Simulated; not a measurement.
# ClFGeH₄OSi: reading failed and doubtful runs

Aim: try 3 inputs for ClFGeH₄OSi as typed, read how each ends, and find what has to change.

Method: the settings change from run to run; program: unnamed code, Gaussian basis.

### 1 The molecule

The geometry comes from an earlier relaxation with PBE0-D4 in a triple-zeta def2 set; it is a stationary point, not always the lowest conformer.

SMILES `F[SiH](Cl)[O][GeH3]`, 9 atoms, charge 0, spin multiplicity 1.

Atoms are counted from 1 here; the program's logs count them from 0.

Bond lengths: F1–Si2 1.587 Å, Si2–Cl3 2.045 Å, Si2–O4 1.600 Å, Si2–H6 1.468 Å, O4–Ge5 1.791 Å, Ge5–H7 1.531 Å, Ge5–H8 1.534 Å, Ge5–H9 1.533 Å. Angles: F1–Si2–Cl3 106.3°, F1–Si2–O4 110.7°, F1–Si2–H6 108.3°, Cl3–Si2–O4 110.7°, Cl3–Si2–H6 109.9°, O4–Si2–H6 110.8°, Si2–O4–Ge5 136.9°, O4–Ge5–H7 104.6°, O4–Ge5–H8 108.2°, O4–Ge5–H9 107.1°, H7–Ge5–H8 112.3°, H7–Ge5–H9 112.3°, H8–Ge5–H9 112.0°.

### 2 Try 1

The input, in.yaml:

```yaml
crystal:
  periodic: [false, false, false]
  atoms:
    - {symbol: F, position_ang: [-0.194057, 1.357897, 1.729655]}
    - {symbol: Si, position_ang: [0.472982, 1.277589, 0.278334]}
    - {symbol: Cl, position_ang: [-0.687693, 2.474000, -1.133676]}
    - {symbol: O, position_ang: [0.396374, -0.341445, 0.217466]}
    - {symbol: Ge, position_ang: [-0.343534, -1.639492, -0.419879]}
    - {symbol: H, position_ang: [1.947647, 2.132368, 0.672323]}
    - {symbol: H, position_ang: [0.123802, -2.981656, 0.328543]}
    - {symbol: H, position_ang: [-1.729041, -1.405025, 0.050751]}
    - {symbol: H, position_ang: [-0.352283, -1.399237, -1.841632]}
basis:
  gaussian: {orbitals: cc-pVTZ-DK, nuclear_model: gaussian}
hamiltonian: {xc: {name: HF}, dispersion: rvv10}
```

Run with:

```sh
$ dft run in.yaml --threads 4 --pin off --events-out ev --progress --plain --max-ram 10444MiB
```

The program printed:

```text
Error: inconsistent input (hamiltonian.dispersion, hamiltonian.xc): `dispersion: rvv10` has no transferable b for PBE exchange — Sabatini et al. (2013) fitted b=6.3 to rPW86, and the PBE refits of Peng & Perdew (2017) are task-dependent (b=6.6 S22 / b=10.0 layered). Use `xc: {exchange: rpw86, correlation: pbe}` for the original rVV10 or `xc: r2scan` for the r²SCAN+rVV10 pairing
```

Run time: 0.05 s. Hardware: 4 threads of Arm Neoverse V2, shared host.

Diagnosis: Refused before any calculation. The dispersion term doesn't go with the functional. Its coordinates are also moved off the relaxed structure. Fix: leave the dispersion key out, or pick one that has parameters for this functional.

### 3 Try 2

The input, in.yaml:

```yaml
crystal:
  periodic: [false, false, false]
  atoms:
    - {symbol: F, position_ang: [-0.268742, 1.534992, 1.862729]}
    - {symbol: Si, position_ang: [0.367559, 1.265640, 0.567651]}
    - {symbol: Cl, position_ang: [-0.464899, 2.187714, -0.978249]}
    - {symbol: O, position_ang: [0.682329, -0.187768, 0.346157]}
    - {symbol: Ge, position_ang: [-0.396801, -1.394205, -0.391920]}
    - {symbol: H, position_ang: [1.869573, 2.191472, 0.406541]}
    - {symbol: H, position_ang: [0.347230, -2.738783, 0.107374]}
    - {symbol: H, position_ang: [-1.774180, -1.005264, 0.002650]}
    - {symbol: H, position_ang: [-0.191936, -1.567174, -1.879284]}
basis:
  gaussian: {orbitals: def2-mTZVPP}
magnetization: {spin_polarized: true, initial_magnetization: 0}
hamiltonian: {xc: {name: wPBEh}}
accuracy: high
relax: {f_tol: 0.001, max_steps: 1}
output: {forces: true}
```

The command is unchanged.

The program printed:

```text
Functional definition: wPBEh
  name "wPBEh"
  cite "Heyd, Scuseria & Ernzerhof, J. Chem. Phys. 118, 8207 (2003) doi:10.1063/1.1564060"
  cite "Krukau, Vydrov, Izmaylov & Scuseria, J. Chem. Phys. 125, 224106 (2006) doi:10.1063/1.2404663"
  cite "Heyd & Scuseria, J. Chem. Phys. 120, 7274 (2004) doi:10.1063/1.1668634"
  cite "Ernzerhof & Perdew, J. Chem. Phys. 109, 3313 (1998) doi:10.1063/1.476928"
  cite "Perdew, Burke & Ernzerhof, Phys. Rev. Lett. 77, 3865 (1996) doi:10.1103/PhysRevLett.77.3865"
  parent pbe
  parameter a = 0.25
  parameter omega = 0.11/bohr
  exchange = wpbe_x - a*pbe_x_sr(omega) + a*exact_x_sr(omega)
  correlation = pbe_c
3303 factors; integrals over basis functions are off by at most 3.0e-9 eV
132 factors; integrals over basis functions are off by at most 7.4e-10 eV
mean field evaluation 1: about -81728.3485 eV, gradient 4.8e1 eV
mean field evaluation 2: about -81710.5327 eV, gradient 8.4e1 eV
mean field evaluation 4: about -81734.7110 eV, gradient 5.1e0 eV
mean field evaluation 8: about -81734.9065 eV, gradient 2.3e-1 eV
mean field evaluation 16: about -81734.9068 eV, gradient 9.9e-6 eV
mean field -81734.90675854 eV, -3003.7024214667 hartree, gradient 5.7e-8 eV, S^2 0.000000; 0 other end points of the search recorded, 0 dependent functions left out
the calculation of the forces begins
reference -81734.90676242 eV, -3003.7024216093 hartree; 42, 42 occupied and 116, 116 virtual orbitals, 3303 factors
relax step   1: F+E_penalty+E_count = -81734.90675854 eV  Δ(F+E_penalty+E_count) = +0.000e0 eV  max|allowed force component| = 6.637e0 eV/Å  Δτ_max = 0.0000 Å  (35 SCF iters, accepted)
Error: geometry relaxation did not converge after 1 steps: max|allowed force component| = 6.64e0 eV/Å (threshold 1.0e-3). Raise `relax.max_steps` over both its present limit and 1, loosen `relax.f_tol`, or start from a geometry closer to equilibrium. Where this run's directory can be resumed (`checkpoint.write`), a resume goes on for up to `relax.max_steps` more
```

Wall time 16 s (4 threads of Arm Neoverse V2, shared host); peak memory 1.4 GiB.

What is wrong: The run did not converge. The relaxation is allowed too few steps for its threshold. The start was also shaken off the relaxed geometry, so there is far to go. Fix: raise relax.max_steps.

### 4 Try 3

The input, in.yaml:

```yaml
crystal:
  periodic: [false, false, false]
  atoms:
    - {symbol: F, position_ang: [-0.256834, 1.652168, 1.843735]}
    - {symbol: Si, position_ang: [0.490588, 1.385061, 0.469036]}
    - {symbol: Cl, position_ang: [-0.680304, 2.208219, -0.992186]}
    - {symbol: O, position_ang: [0.679727, -0.184966, 0.224245]}
    - {symbol: Ge, position_ang: [-0.309987, -1.538762, -0.404731]}
    - {symbol: H, position_ang: [1.789539, 2.066874, 0.510223]}
    - {symbol: H, position_ang: [0.342125, -2.795282, 0.177591]}
    - {symbol: H, position_ang: [-1.749589, -1.348280, 0.088922]}
    - {symbol: H, position_ang: [-0.216766, -1.491431, -1.933935]}
basis:
  gaussian: {orbitals: STO-3G}
hamiltonian: {xc: {name: CCSD(T)}, dispersion: d3bjatm}
scf: {lower_state_search: light}
output: {forces: true}
```

The command is unchanged.

The program printed:

```text
Error: YAML parse error: error: line 15 column 19: hamiltonian.xc: no functional is named "CCSD(T)"; the names, which are not case-sensitive, are SVWN5, SPW92, PBE, PBE0, PBEsol, revPBE, revPBE0, RPBE, rPW86-PBE, HSE06, wPBEh, LC-wPBE, HISS, HF, BLYP, B3LYP, B3LYP5, BHLYP, CAM-B3LYP, r2SCAN, r2SCANh, r2SCAN0, r2SCAN50, B97, wB97, wB97X, wB97X-V, B97M-V, wB97M-V, B2PLYP, B2GP-PLYP, PBE0-DH, PBE-QIDH
  --> <input>:15:19
   |
13 | basis:
14 |   gaussian: {orbitals: STO-3G}
15 | hamiltonian: {xc: {name: CCSD(T)}, dispersion: d3bjatm}
   |                   ^ hamiltonian.xc: no functional is named "CCSD(T)"; the names, which are not case-sensitive, are SVWN5, SPW92, PBE, PBE0, PBEsol, revPBE, revPBE0, RPBE, rPW86-PBE, HSE06, wPBEh, LC-wPBE, HISS, HF, BLYP, B3LYP, B3LYP5, BHLYP, CAM-B3LYP, r2SCAN, r2SCANh, r2SCAN0, r2SCAN50, B97, wB97, wB97X, wB97X-V, B97M-V, wB97M-V, B2PLYP, B2GP-PLYP, PBE0-DH, PBE-QIDH
16 | scf: {lower_state_search: light}
17 | output: {forces: true}
   |
```

It took 0.05 s on 4 threads of Arm Neoverse V2, shared host.

**Diagnosis.** Refused before any calculation. The method's name isn't one that the program takes here. To mend it, set xc to hf, put the coupled-cluster method under correlation, and drop any dispersion key.

### 5 How the tries ended

| try | level | ended | cause | time |
| --- | --- | --- | --- | --- |
| 1 | HF/cc-pVTZ-DK | refused | the dispersion term doesn't go with the functional | 0.05 s |
| 2 | wPBEh/def2-mTZVPP | not converged | the relaxation is allowed too few steps for its threshold | 16 s |
| 3 | CCSD(T)/STO-3G | refused | the method's name isn't one that the program takes here | 0.05 s |

2 refused, 1 not converged. A refusal costs next to no computing time.
